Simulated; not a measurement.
# BP: response at fixed volumes, part 2 of 2

Aim: for BP, see how it responds at chosen volumes.

DFT LDA, scalar-relativistic, plane waves, PAW. Earlier steps stand in the parts before. This is a trial structure built by rule; it need not be a known or stable form of this composition.

### Step 4. Elastic constants at 1.000 V0

input.yaml

```yaml
crystal:
  lattice:
    - [0.0, 2.2459, 2.2459]
    - [2.2459, 0.0, 2.2459]
    - [2.2459, 2.2459, 0.0]
  atoms:
    - { symbol: B, position: [0.0, 0.0, 0.0] }
    - { symbol: P, position: [0.25, 0.25, 0.25] }
basis:
  ecutwfc: 420
kpoints:
  mp_grid: { grid: [10, 10, 10] }
hamiltonian:
  xc: lda
scf:
  occupations: { method: fixed }
output:
  forces: true
  stress: true
  eigenvalues: true
  polarization: {}
elastic:
  mode: relaxed_ion
  stencil: two_point
```

Command:

```console
> dft run input.yaml --threads 1 --pin off --max-ram 1228MiB --backend cpu --events-out ev --progress --plain --runs-dir out
```

The log of the run:

```text
Warning: RAYON_NUM_THREADS=1 ignored (pool sized by the plan → 1); use --threads N
Engine: dft, aarch64-unknown-linux-gnu
Pseudopotentials: kind: paw
Pseudopotential: B, paw, valence charge 3, recommended cutoff 420 eV (normal), B.paw
Pseudopotential: P, paw, valence charge 5, recommended cutoff 420 eV (normal), P.paw
Functional definition: SPW92
  exchange = slater_x
  correlation = pw_c
Crystal: 2 atoms, lattice volume = 22.657 Å³
Basis set: ecut = 420 eV, 459 PW (Γ)
Bands: 8, of which v1, the nominal top of the filled ones, is band 4 counted from 1 (3 counted from 0)
Symmetry: 24 space group operations
Space group: F-43m (ITA 216), of the structure as read, at distance tolerance 2.8e-5 Å
k-points: 47 of 1000 (time reversal used)
Non-local potential: B, projectors of the file, l = 0: 2, l = 1: 2, l = 2: 1
Non-local potential: P, projectors of the file, l = 0: 2, l = 1: 2, l = 2: 2
PAW form: soft (Blöchl's): semilocal exchange-correlation on the pseudo side does not see the compensation charge
PAW frozen core: B, regenerated for the run's functional, and the local potential with it (the file was generated under x = pbe(κ = 0.804, μ = 0.2195149727645171), c = pbe(β = 0.06672455060314922))
PAW frozen core: P, regenerated for the run's functional, and the local potential with it (the file was generated under x = pbe(κ = 0.804, μ = 0.2195149727645171), c = pbe(β = 0.06672455060314922))
PAW one-centre angular grid: B, 110 points (default); XC on 64 Gauss nodes
PAW one-centre angular grid: P, 110 points (default); XC on 64 Gauss nodes
Initial density: superposition of atomic densities (neutral atoms: chi_scale 0, normalization atom), corrected by the library's trained network
Initial wavefunctions: pseudopotential atomic-orbital guess
Functional: x = slater, c = lda
SCF iter   1: F=—  HF=-876.638780 eV  |F-HF|=—  |Δ(HF+E_count)|=         —  Δρ=5.39e-3  dr2=5.15e-3  ethr=1.77e-3  ⟨swp⟩=5.0  Hψ=2748  notcnv=0  defer=87
preconditioner: auto → none  [insulator: Δε(μ)=1.142 eV  Ē_g=12.929 eV  n_scr=0 (ndim 8)  ℏωp=22.1 eV  f_vac=0.000  ε∞_Penn≈3.9]
SCF iter   2: F=—  HF=-876.637860 eV  |F-HF|=—  |Δ(HF+E_count)|=   9.20e-4  Δρ=2.42e-3  dr2=8.36e-4  ethr=6.44e-5  ⟨swp⟩=2.5  Hψ=942  notcnv=0  defer=88
SCF iter   3: F=—  HF=-876.637666 eV  |F-HF|=—  |Δ(HF+E_count)|=   1.93e-4  Δρ=1.09e-3  dr2=1.25e-4  ethr=1.05e-5  ⟨swp⟩=3.0  Hψ=630  notcnv=0  defer=88
SCF iter   4: F=—  HF=-876.637651 eV  |F-HF|=—  |Δ(HF+E_count)|=   1.53e-5  Δρ=3.97e-4  dr2=1.87e-5  ethr=1.56e-6  ⟨swp⟩=1.0  Hψ=376  notcnv=0  defer=81
SCF iter   5: F=—  HF=-876.637647 eV  |F-HF|=—  |Δ(HF+E_count)|=   3.50e-6  Δρ=7.72e-5  dr2=9.75e-7  ethr=2.34e-7  ⟨swp⟩=1.1  Hψ=391  notcnv=0  defer=73
SCF iter   6: F=—  HF=-876.637647 eV  |F-HF|=—  |Δ(HF+E_count)|=   8.85e-7  Δρ=1.03e-5  dr2=2.84e-8  ethr=1.22e-8  ⟨swp⟩=2.0  Hψ=554  notcnv=0  defer=70
SCF iter   7: F=—  HF=-876.637646 eV  |F-HF|=—  |Δ(HF+E_count)|=   8.28e-9  Δρ=1.76e-6  dr2=7.03e-10  ethr=3.55e-10  ⟨swp⟩=2.2  Hψ=532  notcnv=0  defer=70
SCF iter   8: F=—  HF=-876.637646 eV  |F-HF|=—  |Δ(HF+E_count)|=  2.11e-10  Δρ=2.20e-7  dr2=1.08e-11  ethr=8.79e-12  ⟨swp⟩=2.1  Hψ=552  notcnv=0  defer=70
SCF iter   9: F=-876.637646 eV  HF=-876.637646 eV  |F-HF|=2.27e-13  |Δ(HF+E_count)|=  3.64e-12  Δρ=1.08e-8  dr2=2.34e-14  ethr=1.00e-12  ⟨swp⟩=7.6  Hψ=2613  notcnv=0
SCF 1 converged in 9 iterations: F = -876.637646 eV  dr2 = 2.34e-14
Crystal: 2 atoms, lattice volume = 22.612 Å³
Symmetry: 8 space group operations
k-points: 102 of 1000 (time reversal used)
Initial density: handed on by an earlier stage of this run
Initial wavefunctions: pseudopotential atomic-orbital guess (no wavefunctions were taken with the density)
iter 1 solved again at ethr=1.24e-6 eV; its pass at ethr=3.10e-3 eV (dr2=9.91e-5 eV) is discarded
SCF iter   1: F=—  HF=-876.637633 eV  |F-HF|=—  |Δ(HF+E_count)|=         —  Δρ=6.26e-4  dr2=9.37e-5  ethr=1.24e-6  ⟨swp⟩=2.3  Hψ=8170  notcnv=0  defer=198
preconditioner: auto → none  [insulator: Δε(μ)=1.116 eV  Ē_g=12.946 eV  n_scr=0 (ndim 8)  ℏωp=22.1 eV  f_vac=0.000  ε∞_Penn≈3.9]
SCF iter   2: F=—  HF=-876.637598 eV  |F-HF|=—  |Δ(HF+E_count)|=   3.52e-5  Δρ=2.08e-4  dr2=7.94e-6  ethr=1.17e-6  ⟨swp⟩=2.1  Hψ=1237  notcnv=0  defer=186
SCF iter   3: F=—  HF=-876.637594 eV  |F-HF|=—  |Δ(HF+E_count)|=   3.71e-6  Δρ=6.70e-5  dr2=7.11e-7  ethr=9.93e-8  ⟨swp⟩=2.0  Hψ=1220  notcnv=0  defer=169
SCF iter   4: F=—  HF=-876.637596 eV  |F-HF|=—  |Δ(HF+E_count)|=   1.23e-6  Δρ=1.62e-5  dr2=2.33e-8  ethr=8.88e-9  ⟨swp⟩=2.0  Hψ=1226  notcnv=0  defer=163
SCF iter   5: F=—  HF=-876.637596 eV  |F-HF|=—  |Δ(HF+E_count)|=   1.04e-8  Δρ=2.95e-7  dr2=7.64e-12  ethr=2.91e-10  ⟨swp⟩=1.0  Hψ=816  notcnv=0  defer=163
SCF iter   6: F=—  HF=-876.637596 eV  |F-HF|=—  |Δ(HF+E_count)|=  5.12e-12  Δρ=1.15e-7  dr2=1.47e-12  ethr=9.55e-14 (applied; sched 1.00e-12)  ⟨swp⟩=2.9  Hψ=1435  notcnv=0  defer=162
SCF iter   7: F=—  HF=-876.637596 eV  |F-HF|=—  |Δ(HF+E_count)|=  6.82e-13  Δρ=2.56e-8  dr2=1.03e-13  ethr=1.83e-14 (applied; sched 1.00e-12)  ⟨swp⟩=2.1  Hψ=1229  notcnv=0  defer=161
SCF iter   8: F=-876.637596 eV  HF=-876.637596 eV  |F-HF|=2.27e-13  |Δ(HF+E_count)|=    0.00e0  Δρ=5.28e-9  dr2=4.18e-15  ethr=1.00e-12  ⟨swp⟩=4.0  Hψ=2378  notcnv=0
SCF 2 converged in 8 iterations: F = -876.637596 eV  dr2 = 4.18e-15
NSCF: frozen V_eff on 105 k-points
Crystal: 2 atoms, lattice volume = 22.702 Å³
iter 1 solved again at ethr=4.25e-6 eV; its pass at ethr=3.10e-3 eV (dr2=3.40e-4 eV) is discarded
SCF iter   1: F=—  HF=-876.637550 eV  |F-HF|=—  |Δ(HF+E_count)|=         —  Δρ=6.26e-4  dr2=9.45e-5  ethr=4.25e-6  ⟨swp⟩=2.3  Hψ=8143  notcnv=0  defer=202
preconditioner: auto → none  [insulator: Δε(μ)=1.142 eV  Ē_g=12.918 eV  n_scr=0 (ndim 8)  ℏωp=22.0 eV  f_vac=0.000  ε∞_Penn≈3.9]
SCF iter   2: F=—  HF=-876.637516 eV  |F-HF|=—  |Δ(HF+E_count)|=   3.48e-5  Δρ=2.07e-4  dr2=7.91e-6  ethr=1.18e-6  ⟨swp⟩=2.2  Hψ=1237  notcnv=0  defer=183
SCF iter   3: F=—  HF=-876.637513 eV  |F-HF|=—  |Δ(HF+E_count)|=   3.05e-6  Δρ=6.81e-5  dr2=7.36e-7  ethr=9.88e-8  ⟨swp⟩=2.0  Hψ=1227  notcnv=0  defer=168
SCF iter   4: F=—  HF=-876.637511 eV  |F-HF|=—  |Δ(HF+E_count)|=   1.68e-6  Δρ=1.63e-5  dr2=2.36e-8  ethr=9.20e-9  ⟨swp⟩=2.0  Hψ=1227  notcnv=0  defer=163
SCF iter   5: F=—  HF=-876.637511 eV  |F-HF|=—  |Δ(HF+E_count)|=   1.05e-8  Δρ=3.52e-7  dr2=1.62e-11  ethr=2.95e-10  ⟨swp⟩=1.0  Hψ=819  notcnv=0  defer=162
SCF iter   6: F=—  HF=-876.637511 eV  |F-HF|=—  |Δ(HF+E_count)|=  1.32e-11  Δρ=1.16e-7  dr2=1.43e-12  ethr=2.02e-13 (applied; sched 1.00e-12)  ⟨swp⟩=2.1  Hψ=1252  notcnv=0  defer=162
SCF iter   7: F=-876.637511 eV  HF=-876.637511 eV  |F-HF|=1.14e-13  |Δ(HF+E_count)|=    0.00e0  Δρ=2.22e-8  dr2=7.75e-14  ethr=1.00e-12  ⟨swp⟩=3.0  Hψ=3086  notcnv=0
SCF 3 converged in 7 iterations: F = -876.637511 eV  dr2 = 7.75e-14
NSCF: frozen V_eff on 105 k-points
Symmetry: 4 space group operations
k-points: 171 of 1000 (time reversal used)
iter 1 solved again at ethr=3.42e-6 eV; its pass at ethr=3.10e-3 eV (dr2=2.73e-4 eV) is discarded
SCF iter   1: F=—  HF=-876.637669 eV  |F-HF|=—  |Δ(HF+E_count)|=         —  Δρ=7.40e-4  dr2=1.47e-4  ethr=3.42e-6  ⟨swp⟩=2.2  Hψ=13647  notcnv=0  defer=339
preconditioner: auto → none  [insulator: Δε(μ)=1.146 eV  Ē_g=12.932 eV  n_scr=0 (ndim 8)  ℏωp=22.1 eV  f_vac=0.000  ε∞_Penn≈3.9]
SCF iter   2: F=—  HF=-876.637605 eV  |F-HF|=—  |Δ(HF+E_count)|=   6.43e-5  Δρ=2.34e-4  dr2=1.31e-5  ethr=1.83e-6  ⟨swp⟩=2.1  Hψ=1999  notcnv=0  defer=321
SCF iter   3: F=—  HF=-876.637599 eV  |F-HF|=—  |Δ(HF+E_count)|=   5.78e-6  Δρ=2.84e-5  dr2=1.10e-7  ethr=1.63e-7  ⟨swp⟩=2.2  Hψ=2054  notcnv=0  defer=295
SCF iter   4: F=—  HF=-876.637600 eV  |F-HF|=—  |Δ(HF+E_count)|=   2.81e-7  Δρ=3.10e-6  dr2=1.27e-9  ethr=1.37e-9  ⟨swp⟩=1.9  Hψ=1784  notcnv=0  defer=291
SCF iter   5: F=—  HF=-876.637600 eV  |F-HF|=—  |Δ(HF+E_count)|=  7.47e-11  Δρ=1.17e-6  dr2=2.67e-10  ethr=1.59e-11  ⟨swp⟩=2.0  Hψ=1985  notcnv=0  defer=290
SCF iter   6: F=—  HF=-876.637600 eV  |F-HF|=—  |Δ(HF+E_count)|=  7.56e-11  Δρ=2.84e-7  dr2=8.30e-12  ethr=3.34e-12  ⟨swp⟩=2.2  Hψ=1990  notcnv=0  defer=290
SCF iter   7: F=—  HF=-876.637600 eV  |F-HF|=—  |Δ(HF+E_count)|=  1.14e-12  Δρ=5.17e-8  dr2=2.54e-13  ethr=1.04e-13 (applied; sched 1.00e-12)  ⟨swp⟩=1.5  Hψ=1593  notcnv=0  defer=290
SCF iter   8: F=-876.637600 eV  HF=-876.637600 eV  |F-HF|=4.55e-13  |Δ(HF+E_count)|=  2.27e-13  Δρ=4.27e-9  dr2=1.35e-15  ethr=1.00e-12  ⟨swp⟩=4.5  Hψ=4180  notcnv=0
SCF 4 converged in 8 iterations: F = -876.637600 eV  dr2 = 1.35e-15
relax step   1: F+E_penalty+E_count = -876.63759968 eV  Δ(F+E_penalty+E_count) = +0.000e0 eV  max|allowed force component| = 1.626e-2 eV/Å  Δτ_max = 0.0000 Å  (8 SCF iters, accepted)
[... 10 lines left out ...]
relax step   2: F+E_penalty+E_count = -876.63760459 eV  Δ(F+E_penalty+E_count) = -4.905e-6 eV  max|allowed force component| = 8.374e-3 eV/Å  Δτ_max = 0.0002 Å  (6 SCF iters, accepted)
[... 8 lines left out ...]
relax step   3: F+E_penalty+E_count = -876.63760636 eV  Δ(F+E_penalty+E_count) = -1.769e-6 eV  max|allowed force component| = 5.153e-8 eV/Å  Δτ_max = 0.0002 Å  (6 SCF iters, accepted)
[... 15 lines left out ...]
relax step   1: F+E_penalty+E_count = -876.63759968 eV  Δ(F+E_penalty+E_count) = +0.000e0 eV  max|allowed force component| = 1.626e-2 eV/Å  Δτ_max = 0.0000 Å  (8 SCF iters, accepted)
[... 8 lines left out ...]
relax step   2: F+E_penalty+E_count = -876.63760459 eV  Δ(F+E_penalty+E_count) = -4.905e-6 eV  max|allowed force component| = 8.374e-3 eV/Å  Δτ_max = 0.0002 Å  (6 SCF iters, accepted)
[... 7 lines left out ...]
relax step   3: F+E_penalty+E_count = -876.63760636 eV  Δ(F+E_penalty+E_count) = -1.769e-6 eV  max|allowed force component| = 5.239e-8 eV/Å  Δτ_max = 0.0002 Å  (6 SCF iters, accepted)
iter 1 solved again at ethr=1.00e-12 eV; its pass at ethr=3.10e-3 eV (dr2=8.15e-15 eV) is discarded
SCF iter   1: F=—  HF=-876.637606 eV  |F-HF|=—  |Δ(HF+E_count)|=         —  Δρ=7.76e-9  dr2=7.21e-15  ethr=1.00e-12  ⟨swp⟩=2.3  Hψ=10169  notcnv=0  defer=225
SCF iter   2: F=-876.637606 eV  HF=-876.637606 eV  |F-HF|=1.14e-13  |Δ(HF+E_count)|=  5.68e-13  Δρ=3.35e-9  dr2=7.46e-16  ethr=1.00e-12  ⟨swp⟩=4.3  Hψ=3961  notcnv=0
SCF 11 converged in 2 iterations: F = -876.637606 eV  dr2 = 7.46e-16
NSCF: frozen V_eff on 174 k-points
NSCF: frozen V_eff on 50 k-points
SCF converged after 9 iterations
Free energy (F): -876.637646 eV
Harris-Foulkes:  -876.637646 eV  (|F-HF|=2.27e-13)
Internal energy: -876.637646 eV  (E = F + TS)
E sigma→0 (E₀):  -876.637646 eV
Fermi energy:    9.476432 eV
--- Per-component energies (eV) ---
  E_band       = 23.165496
  E_kinetic    = 123.591517
  E_local      = -67.960244  (includes V_loc(G=0)·N_el)
  E_nonlocal   = 47.110185
  E_hartree    = 16.592626
  E_xc         = -94.941341
  E_vxc        = -101.236461  (∫ρ·V_xc dr)
  E_paw        = -612.765659  (= ΣΔE_a)
  E_vpaw       = -11.524752  (= ΣTr[D̂ρ^β])
  E_aug_tail   = -0.000000  (compensation charges beyond the density's cutoff)
  E_ewald      = -288.427915
  E_core_change = 0.163186  (= ΣΔE_core)
  E_smearing   = -0.000000  (= −TS)
  E_closure    = 0.000000  (closes the sum)
  Σ components = -876.637646   (vs F -876.637646, Δ=0.00e0)
--- Forces (eV/Å), atoms counted from 1 ---
  atom   1  B      0.00000000    -0.00000000     0.00000000
  atom   2  P     -0.00000000    -0.00000000    -0.00000000
  max |Σ_I F_I| component: 3.70e-16 eV/Å
--- Stress (GPa, compression-positive) ---
       -0.155521       0.000000       0.000000
       -0.000000      -0.155521       0.000000
        0.000000       0.000000      -0.155521
  P = ⅓ Tr σ = -0.1555 GPa (-1.555 kbar)
--- Band table (eV; the first three rows and the last of 47) ---
  k-point 0: bands = ["-6.1919", "9.4764", "9.4764", "9.4764", "12.9019", "12.9019", "12.9019", "17.2988"]
  k-point 1: bands = ["-6.0075", "8.1642", "9.1759", "9.1759", "13.3173", "13.3173", "13.3543", "17.7765"]
  k-point 2: bands = ["-5.4609", "5.7879", "8.6072", "8.6072", "13.6036", "14.0404", "14.0404", "18.7990"]
  k-point 46: bands = ["-0.9318", "1.3371", "3.7701", "3.9283", "14.0157", "14.8670", "17.8430", "18.2371"]
--- Elastic constants: 2 strain directions × 2 members + reference (group order 24) ---
  dense FFT box of the reference and of every strained cell: 24×24×24
  strains applied: 11, 23; error gains: componentwise 1.00 (the most a stress slope's error grows in a printed constant), spectral 1.73 (1 for all six strains in a standard setting)
  C = ∂σ_k/∂η_j (tension-positive GPa; Voigt order 11 22 33 23 13 12):
       357.588     83.794     83.794      0.000      0.000     -0.000
        83.794    357.588     83.794      0.000      0.000      0.000
        83.794     83.794    357.588      0.000      0.000      0.000
         0.000     -0.000     -0.000    193.937      0.000      0.000
         0.000      0.000      0.000     -0.000    193.937      0.000
         0.000     -0.000      0.000      0.000      0.000    193.937
  reference stress σ⁰ (GPa):      0.156      0.156      0.156     -0.000     -0.000     -0.000
  C* (energy form; C + prestress term) asymmetry max|C*_kj − C*_jk| = 1.421e-14 GPa — a small one proves nothing (zero by symmetry where the batch's group is 432, −43m or m−3m); a large one is finite-difference/SCF noise where every solve meets its electron count
  moduli (Voigt/Reuss/Hill, GPa): K = 175.06/175.06/175.06   G = 171.12/166.23/168.68   E = 383.01   ν = 0.135
  mechanically stable: yes (min eigenvalue of sym C = 193.94 GPa)
  e, the proper piezoelectric tensor (elastic.mode: relaxed_ion; C/m²; rows x y z; Voigt order 11 22 33 23 13 12):
      -0.00000   -0.00000    0.00000   -0.11033    0.00000    0.00000
       0.00000    0.00000    0.00000   -0.00000   -0.11033    0.00000
       0.00000   -0.00000   -0.00000   -0.00000    0.00000   -0.11033
  ±, each entry's uncertainty from the finite density of the strings (C/m²), an estimate: the size of the correction for it that the entry includes:
       0.00000    0.00000    0.00000    0.00858    0.00000    0.00000
       0.00000    0.00000    0.00000    0.00000    0.00858    0.00000
       0.00000    0.00000    0.00000    0.00000    0.00000    0.00858
  the group's symmetry takes up to 4.3e-9 C/m² out of the measured responses: error of the strings' finite density and of the mesh across them, as far as it breaks the symmetry (raise kpoints.mp_grid and any string_points); the largest step of a string from the reference is 0.001 rad
  strain η (Voigt 11):  stress-route row diagonal C_11 = 357.59 GPa, energy-path curvature d²(F+E_count+ΔE)/dδ²/Ω₀ = 357.66 GPa
         δ    σ_11 (GPa)             F (eV)   n_scf  n_hpsi   n_pw
    -2.000e-3      -0.5610        -876.6375956       8   18347    459   relax 0 steps, max|allowed force component| 1.04e-16 eV/Å
     2.000e-3       0.8693        -876.6375109       7   17628    459   relax 0 steps, max|allowed force component| 8.33e-17 eV/Å
  strain η (Voigt 23):  stress-route row diagonal C_44 = 193.94 GPa, energy-path curvature d²(F+E_count+ΔE)/dδ²/Ω₀ = 193.88 GPa
         δ    σ_23 (GPa)             F (eV)   n_scf  n_hpsi   n_pw
    -2.000e-3      -0.3879        -876.6376064       2   15180    459   relax 3 steps, max|allowed force component| 5.15e-8 eV/Å
     2.000e-3       0.3879        -876.6376064       2   15189    459   relax 3 steps, max|allowed force component| 5.24e-8 eV/Å
--- Formal polarisation (Berry phase): one branch of a lattice of values; only differences between neighbouring runs are physical ---
  axis  mesh            electronic          ionic      p = total  spread (rad)  least overlap  resolved gap  δp at fixed H ≤   (phases in cycles; p mod 1; gap in eV; gap and δp judge the states as solved, not the mesh's step, its correction or the SCF's stop)
  b1    10×10×10       -0.00000000     1.25000000     1.25000000      0.134989         0.8589        3.4255           1.7e-6
  b2    10×10×10       -0.00000000     1.25000000     1.25000000      0.134989         0.8589        3.4255           1.7e-6
  b3    10×10×10       -0.00000000     1.25000000     1.25000000      0.134989         0.8589        3.4255           1.7e-6
  quantum along a1:   0.14018585 e/Å² =   224.602489 µC/cm²
  quantum along a2:   0.14018585 e/Å² =   224.602489 µC/cm²
  quantum along a3:   0.14018585 e/Å² =   224.602489 µC/cm²
  P = (  0.24781591,   0.24781591,   0.24781591) e/Å² = (  397.044858,   397.044858,   397.044858) µC/cm²  (mod the quanta)
```

Wall time 69 s (1 thread of Arm Neoverse N1, shared host); peak memory 0.4 GiB.

Derived from the tensor and the density, 3.062 g/cm³, with v_l = √((B+4G/3)/ρ), v_t = √(G/ρ), v_m = [(2/v_t³+1/v_l³)/3]^(−1/3) and Θ = (ħ/k_B)·v_m·(6π²n/V)^(1/3):

| quantity | value |
| --- | --- |
| bulk modulus B | 175.1 GPa |
| shear modulus G | 168.7 GPa |
| B/G | 1.04 |
| universal anisotropy index | 0.15 |
| sound speeds v_l, v_t | 11428, 7422 m/s |
| Debye temperature Θ | 1079 K |

Young's modulus by Cartesian direction:

```csv
direction,E (GPa)
"(1, 0, 0)",326
"(0, 1, 0)",326
"(0, 0, 1)",326
"(1, 1, 0)",395
"(1, 0, 1)",395
"(0, 1, 1)",395
"(1, 1, 1)",425
```

Proper relaxed-ion piezoelectric tensor e (C/m²; columns xx yy zz yz xz xy; signs follow the cell's orientation):

```
x    0.000  0.000  0.000 -0.110  0.000  0.000
y    0.000  0.000  0.000  0.000 -0.110  0.000
z    0.000  0.000  0.000  0.000  0.000 -0.110
```

Strain coefficients d = e·C⁻¹ (pC/N):

```
x    0.00  0.00  0.00 -0.57  0.00  0.00
y    0.00  0.00  0.00  0.00 -0.57  0.00
z    0.00  0.00  0.00  0.00  0.00 -0.57
```

### Step 5. Outcome

What follows sums up all 2 parts.

```
                                                     quantity                                                                                             value
                                    pressure, gap at 1.000 V0                                                                                 -0.2 GPa, 1.15 eV
                                  C11, C12, C44 (relaxed-ion)                                                                                  358, 84, 194 GPa
                                 B, G, E (Hill) (relaxed-ion)                                                                                 175, 169, 383 GPa
                                  Poisson ratio (relaxed-ion)                                                                                              0.14
                                            Debye temperature                                                                                            1079 K
     largest piezoelectric component e, in size (relaxed-ion)                                                                                         0.11 C/m²
step 3, run with xc pbesol, ecutwfc left out (against step 2)  converged; the pressure goes from -0.2 to 3.3 GPa; the gap on the mesh goes from 1.15 to 1.10 eV
```

It is stable against strain: the least eigenvalue of C is 194 GPa. By Pugh's rule of thumb B/G = 1.04 (under 1.75) points to a brittle solid; Young's modulus ranges from about 326 to 425 GPa with direction. A measured bulk modulus of BP is 179 GPa (300 K; “Equation of state of single-crystal cubic boron phosphide”, 2014, arxiv:1407.1677); the calculated 175 GPa misses it by -2.2 %. 3 values of this kind are on record (173 to 179 GPa); this one was drawn at random among those near their median, those with a stated uncertainty first. The run is for a static lattice at zero temperature. Lacking a centre of inversion, it is piezoelectric, with |d| up to 0.6 pC/N.

The gaps are Kohn-Sham values of a semilocal functional, not quasiparticle or optical gaps. Such gaps usually fall short of the measured ones.
